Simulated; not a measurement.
# Al2Ru: an energy map of one atom, part 2 of 2

The task, for Al2Ru: map the energy of atom 1 (Al) over a plane.

DFT PBEsol, scalar-relativistic, plane waves, PAW. Earlier steps stand in the parts before.

## 11. p = -0.300, q = -0.150

input.yaml

```yaml
crystal:
  lattice:
    - [0.0, 3.9876480406, 4.3850793487]
    - [2.3505690924, 0.0, 4.3850793487]
    - [2.3505690924, 3.9876480406, 0.0]
  atoms:
    - { symbol: Al, position: [0.0803696276, 0.3854234657, 0.0243294383] }
    - { symbol: Al, position: [0.4210518264, 0.0789481736, 0.4210518264] }
    - { symbol: Al, position: [0.1710518264, 0.8289481736, 0.1710518264] }
    - { symbol: Al, position: [0.8289481736, 0.1710518264, 0.8289481736] }
    - { symbol: Ru, position: [0.75, 0.75, 0.75] }
    - { symbol: Ru, position: [0.5, 0.5, 0.5] }
basis:
  ecutwfc: 420
kpoints:
  mp_grid: { grid: [10, 10, 10] }
hamiltonian:
  xc: pbesol
scf:
  occupations: { method: gaussian, width: 0.03 }
output:
  forces: true
  stress: true
  eigenvalues: true
```

Run with:

```bash
dft run input.yaml --threads 2 --pin off --max-ram 5120MiB --backend cpu --events-out ev --progress --plain --runs-dir out
```

The log of the run (excerpt; [...] marks lines left out):

```text
Warning: RAYON_NUM_THREADS=2 ignored (pool sized by the plan → 2); use --threads N
[...]
Pseudopotentials: kind: paw
Pseudopotential: Al, paw, valence charge 3, recommended cutoff 420 eV (normal), Al.paw
Pseudopotential: Ru, paw, valence charge 16, recommended cutoff 420 eV (normal), Ru.paw
Functional definition: PBEsol
[...]
Crystal: 6 atoms, lattice volume = 82.205 Å³
Basis set: ecut = 420 eV, 1621 PW (Γ), exchange–correlation on 80×72×64 points (8 copies of the dense FFT grid, shifted against one another)
Bands: 28, of which v1, the nominal top of the filled ones, is band 22 counted from 1 (21 counted from 0)
Symmetry: 1 space group operations
Space group: P1 (ITA 1), of the structure as read, at distance tolerance 4.3e-5 Å
k-points: 504 of 1000 (time reversal used)
[...]
SCF iter   1: F=—  HF=-13734.790304 eV  |F-HF|=—  |Δ(HF+E_count)|=         —  Δρ=6.58e-3  dr2=3.49e-2  ethr=1.77e-3  ⟨swp⟩=7.3  Hψ=68080  notcnv=0
[...]
SCF iter   6: F=-13734.783397 eV  HF=-13734.783397 eV  |F-HF|=5.77e-10  |Δ(HF+E_count)|=   9.45e-8  Δρ=1.46e-5  dr2=7.06e-8  ethr=2.27e-10  ⟨swp⟩=8.1  Hψ=64784  notcnv=0
[...]
SCF converged after 6 iterations
Free energy (F): -13734.783397 eV
[...]
E sigma→0 (E₀):  -13734.783346 eV
Entropy (-TS):   -0.000102 eV (-0.017 meV/atom)
Fermi energy:    14.211573 eV
[...]
--- Forces (eV/Å), atoms counted from 1 ---
  atom   1  Al     2.29132764     1.76052688     1.41307394
  atom   2  Al    -1.64104005    -0.91847291     0.23912857
  atom   3  Al    -0.58014804     0.14791155    -1.26896840
  atom   4  Al    -0.06608012    -0.13386957    -0.15679884
  atom   5  Ru     0.16559586    -0.64641271     0.00903810
  atom   6  Ru    -0.16967319    -0.20963382    -0.23549421
[...]
--- Stress (GPa, compression-positive) ---
        4.924475       2.358259      -1.586042
        2.358258       2.822941      -2.888718
       -1.586039      -2.888719       0.926612
  P = ⅓ Tr σ = 2.8913 GPa (28.913 kbar)
--- Band table (eV; the first three rows and the last of 504) ---
[...]
```

It took 25 s on 2 threads of Intel Xeon 6975P-C (Granite Rapids), shared host; peak memory 1.1 GiB.

## 12. At p = -0.300, q = 0.150

Changes to input.yaml since step 11:

```diff
@@ -6,3 +6,3 @@
   atoms:
-    - { symbol: Al, position: [0.0803696276, 0.3854234657, 0.0243294383] }
+    - { symbol: Al, position: [0.1145765343, 0.4196303724, -0.0098774683] }
     - { symbol: Al, position: [0.4210518264, 0.0789481736, 0.4210518264] }
```

Run with:

```bash
dft run input.yaml --threads 2 --pin off --max-ram 5120MiB --backend cpu --events-out ev --progress --plain --runs-dir out
```

The log of the run (excerpt; [...] marks lines left out):

```text
Warning: RAYON_NUM_THREADS=2 ignored (pool sized by the plan → 2); use --threads N
[...]
Pseudopotentials: kind: paw
Pseudopotential: Al, paw, valence charge 3, recommended cutoff 420 eV (normal), Al.paw
Pseudopotential: Ru, paw, valence charge 16, recommended cutoff 420 eV (normal), Ru.paw
Functional definition: PBEsol
[...]
Crystal: 6 atoms, lattice volume = 82.205 Å³
Basis set: ecut = 420 eV, 1621 PW (Γ), exchange–correlation on 80×72×64 points (8 copies of the dense FFT grid, shifted against one another)
Bands: 28, of which v1, the nominal top of the filled ones, is band 22 counted from 1 (21 counted from 0)
Symmetry: 1 space group operations
Space group: P1 (ITA 1), of the structure as read, at distance tolerance 4.3e-5 Å
k-points: 504 of 1000 (time reversal used)
[...]
SCF iter   1: F=—  HF=-13734.716577 eV  |F-HF|=—  |Δ(HF+E_count)|=         —  Δρ=6.83e-3  dr2=4.04e-2  ethr=1.77e-3  ⟨swp⟩=7.2  Hψ=68057  notcnv=0
[...]
SCF iter   6: F=-13734.708853 eV  HF=-13734.708853 eV  |F-HF|=2.18e-8  |Δ(HF+E_count)|=   1.20e-7  Δρ=1.23e-5  dr2=7.17e-8  ethr=2.27e-10  ⟨swp⟩=6.1  Hψ=59212  notcnv=0
[...]
SCF converged after 6 iterations
Free energy (F): -13734.708853 eV
[...]
E sigma→0 (E₀):  -13734.708819 eV
Entropy (-TS):   -0.000068 eV (-0.011 meV/atom)
Fermi energy:    14.194080 eV
[...]
--- Forces (eV/Å), atoms counted from 1 ---
  atom   1  Al     2.65174713     2.19760763    -1.99828813
  atom   2  Al    -1.58149927    -0.92345873    -0.14010129
  atom   3  Al     0.09008923    -0.12350391     0.21026883
  atom   4  Al    -0.00230895    -0.06280267     0.08874736
  atom   5  Ru    -0.17588689    -0.66896170     0.23092533
  atom   6  Ru    -0.98206708    -0.41885323     1.60837218
[...]
--- Stress (GPa, compression-positive) ---
        5.819005       3.577379      -3.069618
        3.577380       2.654477      -0.941428
       -3.069617      -0.941425       2.641351
  P = ⅓ Tr σ = 3.7049 GPa (37.049 kbar)
--- Band table (eV; the first three rows and the last of 504) ---
[... band rows left out ...]
[...]
```

It took 25 s on 2 threads of Intel Xeon 6975P-C (Granite Rapids), shared host; peak memory 1.1 GiB.

## 13. Point p = -0.150, q = -0.300

Changes to input.yaml since step 12:

```diff
@@ -6,3 +6,3 @@
   atoms:
-    - { symbol: Al, position: [0.1145765343, 0.4196303724, -0.0098774683] }
+    - { symbol: Al, position: [0.0540037206, 0.3775824661, 0.077293986] }
     - { symbol: Al, position: [0.4210518264, 0.0789481736, 0.4210518264] }
@@ -24 +24,5 @@
   eigenvalues: true
+  write_density: true
+  write_potential: true
+  elf: true
+  volumetric_format: npy
```

Run with:

```bash
dft run input.yaml --threads 2 --pin off --max-ram 5120MiB --backend cpu --events-out ev --progress --plain --runs-dir out
```

The log of the run (excerpt; [...] marks lines left out):

```text
[...]
SCF converged after 6 iterations
Free energy (F): -13734.700619 eV
[...]
E sigma→0 (E₀):  -13734.700589 eV
Entropy (-TS):   -0.000061 eV (-0.010 meV/atom)
Fermi energy:    14.190052 eV
[...]
--- Forces (eV/Å), atoms counted from 1 ---
  atom   1  Al     1.04252470     0.51718286     3.61924312
  atom   2  Al    -0.66400374    -0.39951059     0.30050871
  atom   3  Al    -1.10042535     0.44092583    -2.15179687
  atom   4  Al    -0.06111385    -0.11467828    -0.23225086
  atom   5  Ru     0.31287020    -0.20933397    -0.26309358
  atom   6  Ru     0.47002236    -0.23455807    -1.27258484
[...]
--- Stress (GPa, compression-positive) ---
        3.155241      -0.375744      -0.764538
       -0.375746       1.080556      -2.898573
       -0.764535      -2.898579       4.661020
  P = ⅓ Tr σ = 2.9656 GPa (29.656 kbar)
--- Band table (eV; the first three rows and the last of 504) ---
[...]
```

Wall time 32 s (2 threads of Intel Xeon 6975P-C (Granite Rapids), shared host); peak memory 1.1 GiB.

Density in a lattice plane of the grid's cell (edges 5.93 and 4.63 Å, at 0.079 of the third edge), which holds Al.

Values in e/Å³, 10 rows by 12 columns:
```
0.21 0.19 0.20 0.26 0.31 0.33 0.32 0.29 0.29 0.22 0.10 0.14
0.18 0.22 0.19 0.21 0.26 0.30 0.32 0.31 0.28 0.27 0.11 0.08
0.16 0.25 0.23 0.21 0.24 0.27 0.28 0.27 0.26 0.27 0.23 0.12
0.20 0.24 0.26 0.22 0.16 0.22 0.26 0.24 0.23 0.24 0.25 0.22
0.20 0.19 0.21 0.22 0.09 0.08 0.20 0.24 0.22 0.23 0.25 0.24
0.23 0.18 0.16 0.20 0.12 0.07 0.09 0.23 0.22 0.22 0.26 0.27
0.28 0.23 0.18 0.17 0.20 0.13 0.10 0.20 0.22 0.21 0.24 0.29
0.31 0.31 0.26 0.21 0.20 0.23 0.22 0.24 0.23 0.21 0.22 0.27
0.27 0.31 0.33 0.29 0.25 0.24 0.25 0.26 0.25 0.23 0.21 0.23
0.21 0.24 0.28 0.32 0.32 0.29 0.27 0.26 0.27 0.22 0.19 0.22
```
Columns run along the first of these edges and rows up along the second, over one cell in 12 and 10 even steps from the bottom left corner. Atoms in the plane (fractional): Al at (0.42, 0.42).

ELF in the same plane.

Values, 10 rows by 12 columns:
```
0.42 0.36 0.38 0.56 0.64 0.41 0.24 0.32 0.59 0.41 0.02 0.12
0.25 0.45 0.34 0.40 0.55 0.44 0.22 0.20 0.38 0.52 0.03 0.02
0.17 0.58 0.52 0.40 0.47 0.53 0.34 0.22 0.27 0.49 0.42 0.06
0.31 0.53 0.62 0.41 0.13 0.39 0.54 0.36 0.31 0.41 0.55 0.44
0.39 0.36 0.50 0.41 0.02 0.04 0.32 0.51 0.36 0.37 0.48 0.52
0.47 0.31 0.30 0.39 0.06 0.11 0.01 0.45 0.44 0.35 0.45 0.56
0.63 0.48 0.34 0.36 0.40 0.10 0.03 0.34 0.53 0.41 0.45 0.62
0.70 0.67 0.59 0.49 0.48 0.56 0.52 0.54 0.58 0.50 0.48 0.61
0.61 0.67 0.71 0.70 0.56 0.49 0.60 0.68 0.64 0.55 0.52 0.55
0.47 0.48 0.61 0.73 0.66 0.42 0.37 0.56 0.68 0.46 0.32 0.48
```
Columns run along the first of these edges and rows up along the second, over one cell in 12 and 10 even steps from the bottom left corner. Atoms in the plane (fractional): Al at (0.42, 0.42).

Both are smooth fields of the valence electrons: close to the nuclei they are not physical.

Outside the cores ELF peaks at 0.77 between the atoms, 1.2 Å from Al; 0.75 beside Al, off the lines to its neighbours, 1.1 Å from Al; 0.69 on the Al–Ru line, 1.1 Å from Al.

## 14. Point p = -0.150, q = 0.000

Changes to input.yaml since step 13:

```diff
@@ -6,3 +6,3 @@
   atoms:
-    - { symbol: Al, position: [0.0540037206, 0.3775824661, 0.077293986] }
+    - { symbol: Al, position: [0.0882106273, 0.4117893727, 0.0430870793] }
     - { symbol: Al, position: [0.4210518264, 0.0789481736, 0.4210518264] }
@@ -24,5 +24 @@
   eigenvalues: true
-  write_density: true
-  write_potential: true
-  elf: true
-  volumetric_format: npy
```

Run with:

```bash
dft run input.yaml --threads 2 --pin off --max-ram 5120MiB --backend cpu --events-out ev --progress --plain --runs-dir out
```

The log of the run (excerpt; [...] marks lines left out):

```text
[...]
SCF converged after 6 iterations
Free energy (F): -13735.213464 eV
[...]
E sigma→0 (E₀):  -13735.213435 eV
Entropy (-TS):   -0.000059 eV (-0.010 meV/atom)
Fermi energy:    14.207951 eV
[...]
--- Forces (eV/Å), atoms counted from 1 ---
  atom   1  Al     1.13168234     0.92248154    -0.03249156
  atom   2  Al    -0.65570867    -0.43019139     0.02171596
  atom   3  Al    -0.13529228    -0.02332147    -0.28538751
  atom   4  Al    -0.01416446    -0.04130322    -0.00612979
  atom   5  Ru    -0.06959071    -0.28680780     0.05244943
  atom   6  Ru    -0.25685782    -0.14082211     0.24977437
[...]
--- Stress (GPa, compression-positive) ---
        1.816109       1.292973      -1.007116
        1.292973       0.696850      -0.941130
       -1.007115      -0.941130      -0.075905
  P = ⅓ Tr σ = 0.8124 GPa (8.124 kbar)
--- Band table (eV; the first three rows and the last of 504) ---
  k-point 0: bands = ["-58.3710", "-58.3486", "-28.5377", "-28.4610", "-28.4467", "-28.3945", "-28.3923", "-28.3438", "3.0705", "7.8035", "9.5010", "9.5427", "9.9683", "10.4544", "10.6170", "10.6830", "10.8425", "11.1647", "12.1110", "12.8020", "12.8714", "14.2192", "15.8084", "16.4191", [...]
[...]
```

It took 24 s on 2 threads of Intel Xeon 6975P-C (Granite Rapids), shared host; peak memory 1.1 GiB.

## 15. At p = -0.150, q = 0.300

Changes to input.yaml since step 14:

```diff
@@ -6,3 +6,3 @@
   atoms:
-    - { symbol: Al, position: [0.0882106273, 0.4117893727, 0.0430870793] }
+    - { symbol: Al, position: [0.1224175339, 0.4459962794, 0.0088801726] }
     - { symbol: Al, position: [0.4210518264, 0.0789481736, 0.4210518264] }
```

Run with:

```bash
dft run input.yaml --threads 2 --pin off --max-ram 5120MiB --backend cpu --events-out ev --progress --plain --runs-dir out
```

The log of the run (excerpt; [...] marks lines left out):

```text
[...]
SCF converged after 6 iterations
Free energy (F): -13734.661872 eV
[...]
E sigma→0 (E₀):  -13734.661841 eV
Entropy (-TS):   -0.000062 eV (-0.010 meV/atom)
Fermi energy:    14.174004 eV
[...]
--- Forces (eV/Å), atoms counted from 1 ---
  atom   1  Al     1.41332759     1.07092194    -3.88419167
  atom   2  Al    -0.54731577    -0.40299258    -0.25406442
  atom   3  Al     0.72260582     0.12715779     1.32467462
  atom   4  Al     0.01444069    -0.04633016     0.20830057
  atom   5  Ru    -0.40807819    -0.24017757     0.35189589
  atom   6  Ru    -1.19484309    -0.50856025     2.25334225
[...]
--- Stress (GPa, compression-positive) ---
        4.006940       2.897622      -2.696401
        2.897624       1.060481       0.297908
       -2.696399       0.297913       5.963731
  P = ⅓ Tr σ = 3.6771 GPa (36.771 kbar)
--- Band table (eV; the first three rows and the last of 504) ---
  k-point 0: bands = ["-58.3669", "-58.3462", "-28.5678", "-28.4687", "-28.4472", "-28.4065", "-28.3639", "-28.3508", "3.0577", "7.7932", "9.3918", "9.5215", "9.9715", "10.3987", "10.5440", "10.6226", "10.8358", "11.2323", "12.1162", "12.7740", "12.8874", "14.2255", "15.7206", "16.3759", [...]
[...]
```

Wall time 23 s (2 threads of Intel Xeon 6975P-C (Granite Rapids), shared host); peak memory 1.1 GiB.

## 16. At p = 0.000, q = -0.150

Changes to input.yaml since step 15:

```diff
@@ -6,3 +6,3 @@
   atoms:
-    - { symbol: Al, position: [0.1224175339, 0.4459962794, 0.0088801726] }
+    - { symbol: Al, position: [0.0618447203, 0.4039483731, 0.0960516269] }
     - { symbol: Al, position: [0.4210518264, 0.0789481736, 0.4210518264] }
```

Run with:

```bash
dft run input.yaml --threads 2 --pin off --max-ram 5120MiB --backend cpu --events-out ev --progress --plain --runs-dir out
```

The log of the run (excerpt; [...] marks lines left out):

```text
[...]
SCF converged after 6 iterations
Free energy (F): -13735.191433 eV
[...]
E sigma→0 (E₀):  -13735.191426 eV
Entropy (-TS):   -0.000013 eV (-0.002 meV/atom)
Fermi energy:    14.170326 eV
[...]
--- Forces (eV/Å), atoms counted from 1 ---
  atom   1  Al     0.07206500    -0.01857188     1.74228492
  atom   2  Al    -0.02800590     0.00136591     0.14247470
  atom   3  Al    -0.48766979     0.07603613    -0.93429776
  atom   4  Al    -0.00205154    -0.00508541    -0.10175299
  atom   5  Ru     0.18698341     0.00484414    -0.18408765
  atom   6  Ru     0.25855563    -0.05858811    -0.66457800
[...]
--- Stress (GPa, compression-positive) ---
        0.441900      -0.708778      -0.080095
       -0.708779       0.093646      -0.753296
       -0.080094      -0.753298       1.310542
  P = ⅓ Tr σ = 0.6154 GPa (6.154 kbar)
--- Band table (eV; the first three rows and the last of 504) ---
  k-point 0: bands = ["-58.3680", "-58.3551", "-28.5325", "-28.4525", "-28.4423", "-28.3969", "-28.3887", "-28.3619", "3.0592", "7.8854", "9.4243", "9.4923", "9.9828", "10.4579", "10.6350", "10.6775", "10.8381", "11.1921", "12.1200", "12.8750", "12.9011", "14.1399", "15.7972", "16.3719", [...]
[...]
```

Wall time 24 s (2 threads of Intel Xeon 6975P-C (Granite Rapids), shared host); peak memory 1.1 GiB.

## 17. All points together

Energy above the undisturbed cell in eV/cell; points alike by symmetry are filled in, and a dash was not computed:

| p \ q | -0.300 | -0.150 | 0.000 | 0.150 | 0.300 |
| --- | --- | --- | --- | --- | --- |
| -0.300 | 0.882 | 0.537 | 0.448 | 0.611 | 1.073 |
| -0.150 | 0.620 | – | 0.107 | – | 0.658 |
| 0.000 | 0.537 | 0.129 | 0.000 | – | 0.537 |
| 0.150 | – | – | – | – | – |
| 0.300 | 0.835 | – | 0.422 | – | 1.118 |

Pressure in GPa:

| p \ q | -0.300 | -0.150 | 0.000 | 0.150 | 0.300 |
| --- | --- | --- | --- | --- | --- |
| -0.300 | 4.3 | 2.9 | 2.7 | 3.7 | 6.1 |
| -0.150 | 3.0 | – | 0.8 | – | 3.7 |
| 0.000 | 2.5 | 0.6 | 0.0 | – | 2.5 |
| 0.150 | – | – | – | – | – |
| 0.300 | 4.1 | – | 1.6 | – | 3.9 |

Gap on the mesh in eV:

```
 p \ q  -0.300  -0.150  0.000  0.150  0.300
-0.300    0.00    0.00   0.00   0.00   0.00
-0.150    0.00       –   0.00      –   0.00
 0.000    0.02    0.07   0.08      –   0.02
 0.150       –       –      –      –      –
 0.300    0.16       –   0.16      –   0.05
```

## 18. What came out

What follows sums up all 2 parts.

```
                         quantity                                     value
                    highest point  1.118 eV/cell at (p, q) = (0.300, 0.300)
lowest point away from the origin          0.107 eV/cell at (-0.150, 0.000)
```

In words: The undisturbed cell is the lowest computed point. The gap on the mesh runs from 0.00 to 0.16 eV over the map.
